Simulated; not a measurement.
# C₂H₆OZn: a spread of methods and bases, part 2 of 2

Gaussian basis; the settings change from run to run. The steps go on from the part before.

### 6 PBEsol/ANO-RCC-VTZP

This run has atoms shaken by 0.03 Å, density fitting with def2-universal-jkfit, D3(BJ) dispersion.

in.yaml

```yaml
crystal:
  periodic: [false, false, false]
  atoms:
    - {symbol: C, position_ang: [-0.659380, 1.095760, 0.726262]}
    - {symbol: C, position_ang: [-0.263505, -0.356491, 0.727410]}
    - {symbol: Zn, position_ang: [0.648812, -0.890081, -0.938579]}
    - {symbol: O, position_ang: [1.354233, -1.495179, -2.406574]}
    - {symbol: H, position_ang: [-1.405617, 1.357366, -0.038973]}
    - {symbol: H, position_ang: [-1.233259, 1.297537, 1.708245]}
    - {symbol: H, position_ang: [0.093270, 1.792032, 0.612704]}
    - {symbol: H, position_ang: [0.471461, -0.542051, 1.528354]}
    - {symbol: H, position_ang: [-1.067686, -1.012822, 0.849614]}
    - {symbol: H, position_ang: [2.223831, -1.156254, -2.737335]}
basis:
  gaussian: {orbitals: ANO-RCC-VTZP, fitting: {mean_field: def2-universal-jkfit}}
hamiltonian: {xc: {name: PBEsol}, dispersion: d3bj}
```

Started as:

```bash
> dft run in.yaml --threads 4 --pin off --events-out ev --progress --plain --max-ram 10444MiB
```

Output:

```text
Functional definition: PBEsol
  name "PBEsol"
  cite "Perdew et al., Phys. Rev. Lett. 100, 136406 (2008) doi:10.1103/PhysRevLett.100.136406"
  cite "Perdew, Burke & Ernzerhof, Phys. Rev. Lett. 77, 3865 (1996) doi:10.1103/PhysRevLett.77.3865"
  parent pbesol
  exchange = pbesol_x
  correlation = pbesol_c
599 factors; integrals over basis functions are off by at most 5.1e-1 eV
mean field evaluation 1: about -53000.9443 eV, gradient 1.2e2 eV
mean field evaluation 2: about -52863.4106 eV, gradient 2.9e2 eV
mean field evaluation 4: about -53021.1635 eV, gradient 5.0e1 eV
mean field evaluation 8: about -53025.7326 eV, gradient 3.3e-1 eV
mean field evaluation 16: about -53025.7318 eV, gradient 9.7e-5 eV
mean field -53025.73182046 eV, -1948.6597022699 hartree, gradient 1.4e-5 eV, S^2 0.000000; 0 other end points of the search recorded, 0 dependent functions left out
reference -53025.73188935 eV, -1948.6597048016 hartree; 28, 28 occupied and 205, 205 virtual orbitals, 599 factors
Total energy: -53025.79423007 eV, -1948.6619957808 hartree
Relativity: scalar
```

Run time: 3.4 s. Hardware: 4 threads of Intel Xeon Platinum 8175M at 2.50GHz, shared host; peak memory 0.36 GiB.

### 7 B97M-V/cc-pVTZ

in.yaml

```yaml
crystal:
  periodic: [false, false, false]
  atoms:
    - {symbol: C, position_ang: [-0.702817, 1.086928, 0.737183]}
    - {symbol: C, position_ang: [-0.240586, -0.368269, 0.708312]}
    - {symbol: Zn, position_ang: [0.631993, -0.926728, -0.924342]}
    - {symbol: O, position_ang: [1.337679, -1.517914, -2.449592]}
    - {symbol: H, position_ang: [-1.418750, 1.305238, -0.059105]}
    - {symbol: H, position_ang: [-1.192496, 1.332312, 1.685503]}
    - {symbol: H, position_ang: [0.130686, 1.783817, 0.617776]}
    - {symbol: H, position_ang: [0.449900, -0.564073, 1.534940]}
    - {symbol: H, position_ang: [-1.091053, -1.039960, 0.865414]}
    - {symbol: H, position_ang: [2.178644, -1.142550, -2.713289]}
basis:
  gaussian: {orbitals: cc-pVTZ}
hamiltonian: {xc: {name: B97M-V}}
output: {forces: true}
```

The command is unchanged.

Output, cut to the lines that bear on the results:

```text
Functional definition: B97M-V
  name "B97M-V"
  cite "Mardirossian & Head-Gordon, J. Chem. Phys. 142, 074111 (2015) doi:10.1063/1.4907719"
  cite "Becke, J. Chem. Phys. 107, 8554 (1997) doi:10.1063/1.475007"
  cite "Vydrov & Van Voorhis, J. Chem. Phys. 133, 244103 (2010) doi:10.1063/1.3521275"
  # Of w^i u^j: cxij and so on, Table III.
[...]
  gx(w, u) = cx00 + cx01*u + cx02*u^2 + (cx10 + cx11*u)*w
  gss(w, u) = css00 + css02*u^2 + css10*w + (css32*w^3 + css42*w^4)*u^2
  gos(w, u) = cos00 + cos01*u + cos03*u^3 + cos10*w + cos32*w^3*u^2
[...]
      + integral(e_c_pw_mod_opposite_spin*gos(b97_w_opposite, b97_u_opposite)) + vv10(b, c)
1365 factors; their error is unknown
[...]
mean field -52631.63979545 eV, -1934.1770874761 hartree, gradient 2.6e-5 eV, S^2 0.000000; 0 other end points of the search recorded, 0 dependent functions left out
[...]
Atom 0 at    -0.702817     1.086928     0.737183 Å, force    -0.041213     0.128085    -0.002093 eV/Å
Atom 1 at    -0.240586    -0.368269     0.708312 Å, force    -0.059005    -0.077544     0.153582 eV/Å
Atom 2 at     0.631993    -0.926728    -0.924342 Å, force     0.143629    -0.033349    -0.201037 eV/Å
Atom 3 at     1.337679    -1.517914    -2.449592 Å, force    -0.014321     0.056631     0.091685 eV/Å
Atom 4 at    -1.418750     1.305238    -0.059105 Å, force     0.143283    -0.038746     0.158901 eV/Å
Atom 5 at    -1.192496     1.332312     1.685503 Å, force     0.088847    -0.029567    -0.179564 eV/Å
Atom 6 at     0.130686     1.783817     0.617776 Å, force    -0.168596    -0.134843     0.021595 eV/Å
Atom 7 at     0.449900    -0.564073     1.534940 Å, force    -0.121738     0.025054    -0.134437 eV/Å
Atom 8 at    -1.091053    -1.039960     0.865414 Å, force     0.140199     0.114499    -0.003960 eV/Å
Atom 9 at     2.178644    -1.142550    -2.713289 Å, force    -0.111085    -0.010220     0.095329 eV/Å
Dipole moment:     0.089437     0.228822     0.255952 e Å
```

It took 8.5 s on 4 threads of Intel Xeon Platinum 8175M at 2.50GHz, shared host; peak memory 0.42 GiB.

Largest force 0.249 eV/Å, dipole 1.70 D.

### 8 wPBEh/pcseg-2

Edit in.yaml of step 7 so:

```diff
@@ -14,4 +14,3 @@
 basis:
-  gaussian: {orbitals: cc-pVTZ}
-hamiltonian: {xc: {name: B97M-V}}
-output: {forces: true}
+  gaussian: {orbitals: pcseg-2}
+hamiltonian: {xc: {name: wPBEh}}
```

Launched as before.

Output, cut to the lines that bear on the results:

```text
Functional definition: wPBEh
  name "wPBEh"
  cite "Heyd, Scuseria & Ernzerhof, J. Chem. Phys. 118, 8207 (2003) doi:10.1063/1.1564060"
  cite "Krukau, Vydrov, Izmaylov & Scuseria, J. Chem. Phys. 125, 224106 (2006) doi:10.1063/1.2404663"
  cite "Heyd & Scuseria, J. Chem. Phys. 120, 7274 (2004) doi:10.1063/1.1668634"
  cite "Ernzerhof & Perdew, J. Chem. Phys. 109, 3313 (1998) doi:10.1063/1.476928"
  cite "Perdew, Burke & Ernzerhof, Phys. Rev. Lett. 77, 3865 (1996) doi:10.1103/PhysRevLett.77.3865"
  parent pbe
[...]
1306 factors; their error is unknown
85 factors; integrals over basis functions are off by at most 6.0e-7 eV
[...]
mean field -52630.68753284 eV, -1934.1420924706 hartree, gradient 1.7e-5 eV, S^2 0.000000; 0 other end points of the search recorded, 0 dependent functions left out
reference -52630.68758213 eV, -1934.1420942821 hartree; 28, 28 occupied and 202, 202 virtual orbitals, 1306 factors
Total energy: -52630.68758213 eV, -1934.1420942821 hartree
```

Run time: 3 s. Hardware: 4 threads of Intel Xeon Platinum 8175M at 2.50GHz, shared host; peak memory 0.45 GiB.

### 9 wB97/ANO-RCC-VTZP

Edit in.yaml of step 8 so:

```diff
@@ -14,3 +14,3 @@
 basis:
-  gaussian: {orbitals: pcseg-2}
-hamiltonian: {xc: {name: wPBEh}}
+  gaussian: {orbitals: ANO-RCC-VTZP}
+hamiltonian: {xc: {name: wB97}}
```

Launched as before.

Output, cut to the lines that bear on the results:

```text
Functional definition: wB97
  name "wB97"
  cite "Chai & Head-Gordon, J. Chem. Phys. 128, 084106 (2008) doi:10.1063/1.2834918"
  cite "Becke, J. Chem. Phys. 107, 8554 (1997) doi:10.1063/1.475007"
[...]
  # The coefficients of nought are those of the uniform gas.
[...]
      + integral(e_c_pw_opposite_spin*poly(b97_u_opposite, 1, cos1, cos2, cos3, cos4))
1534 factors; their error is unknown
508 factors; integrals over basis functions are off by at most 2.9e-5 eV
[...]
mean field -53097.62720013 eV, -1951.3018087403 hartree, gradient 8.9e-5 eV, S^2 0.000000; 0 other end points of the search recorded, 0 dependent functions left out
reference -53097.62718334 eV, -1951.3018081235 hartree; 28, 28 occupied and 205, 205 virtual orbitals, 1534 factors
Total energy: -53097.62718334 eV, -1951.3018081235 hartree
Relativity: scalar
```

Wall time 13 s (4 threads of Intel Xeon Platinum 8175M at 2.50GHz, shared host); peak memory 0.69 GiB.

### 10 rPW86-PBE/x2c-TZVPPall

This run has coordinates scaled by 1.05, rVV10 dispersion.

in.yaml

```yaml
crystal:
  periodic: [false, false, false]
  atoms:
    - {symbol: C, position_ang: [-0.737957, 1.141275, 0.774042]}
    - {symbol: C, position_ang: [-0.252616, -0.386682, 0.743728]}
    - {symbol: Zn, position_ang: [0.663592, -0.973064, -0.970559]}
    - {symbol: O, position_ang: [1.404563, -1.593810, -2.572071]}
    - {symbol: H, position_ang: [-1.489688, 1.370499, -0.062060]}
    - {symbol: H, position_ang: [-1.252120, 1.398928, 1.769778]}
    - {symbol: H, position_ang: [0.137221, 1.873008, 0.648665]}
    - {symbol: H, position_ang: [0.472395, -0.592276, 1.611687]}
    - {symbol: H, position_ang: [-1.145605, -1.091958, 0.908684]}
    - {symbol: H, position_ang: [2.287576, -1.199678, -2.848953]}
basis:
  gaussian: {orbitals: x2c-TZVPPall}
hamiltonian: {xc: {name: rPW86-PBE}, dispersion: rvv10}
```

Launched as before.

Output, cut to the lines that bear on the results:

```text
Functional definition: rPW86-PBE+rVV10
  name "rPW86-PBE+rVV10"
  cite "Murray, Lee & Langreth, J. Chem. Theory Comput. 5, 2754 (2009) doi:10.1021/ct900365q"
  cite "Perdew, Burke & Ernzerhof, Phys. Rev. Lett. 77, 3865 (1996) doi:10.1103/PhysRevLett.77.3865"
  cite "Vydrov & Van Voorhis, J. Chem. Phys. 133, 244103 (2010) doi:10.1063/1.3521275"
  cite "Sabatini, Gorni & de Gironcoli, Phys. Rev. B 87, 041108(R) (2013) doi:10.1103/PhysRevB.87.041108"
  parent "pbe"
[...]
1354 factors; their error is unknown
[...]
mean field -53119.08858053 eV, -1952.0904999229 hartree, gradient 7.0e-5 eV, S^2 0.000000; 0 other end points of the search recorded, 0 dependent functions left out
reference -53119.08869853 eV, -1952.0905042594 hartree; 28, 28 occupied and 213, 213 virtual orbitals, 1354 factors
Total energy: -53119.08869853 eV, -1952.0905042594 hartree
Relativity: scalar
```

It took 6 s on 4 threads of Intel Xeon Platinum 8175M at 2.50GHz, shared host; peak memory 0.36 GiB.

### 11 All runs side by side

```
                 level  charge  multiplicity  geometry  functions  energy (eV)   time
       RPBE/def2-mTZVP       0             1    shaken        113   -52638.306  1.1 s
    r2SCAN0/def2-TZVPP       0             3   relaxed        241   -52631.258   30 s
       B3LYP/def2-TZVP       0             1   relaxed        177   -52642.771  2.9 s
       PBEsol/def2-SVP       0             1   relaxed        103   -52561.975  1.6 s
   PBEsol/ANO-RCC-VTZP       0             1    shaken        233   -53025.794  3.4 s
        B97M-V/cc-pVTZ       0             1   relaxed        242   -52631.640  8.5 s
         wPBEh/pcseg-2       0             1   relaxed        230   -52630.688    3 s
     wB97/ANO-RCC-VTZP       0             1   relaxed        233   -53097.627   13 s
rPW86-PBE/x2c-TZVPPall       0             1    scaled        241   -53119.089    6 s
```

### 12 Outcome

What follows sums up all 2 parts.

```
                                         quantity                     value
                                             runs                         9
                                         quickest    RPBE/def2-mTZVP, 1.1 s
                                          slowest  r2SCAN0/def2-TZVPP, 30 s
spread of total energies, same state and geometry                  535.7 eV
                  dipole, same state and geometry            1.70 to 1.93 D
```

What this shows: r2SCAN0/def2-TZVPP took 29 times as long as RPBE/def2-mTZVP. The jobs differ in tasks and options as well as level. The totals spread over 536 eV; they can't be compared across methods or bases. Some of these runs are scalar-relativistic and others not, which shifts the totals of all-electron atoms past neon by several eV an atom and more; core potentials, where a basis has them, take the core out of the total altogether. At the PBE0-D4/def2-TZVP geometry and in the same state, the sound runs without point charges leave forces up to 0.25 eV/Å (B97M-V/cc-pVTZ), against 5.5 eV/Å where the atoms were moved.
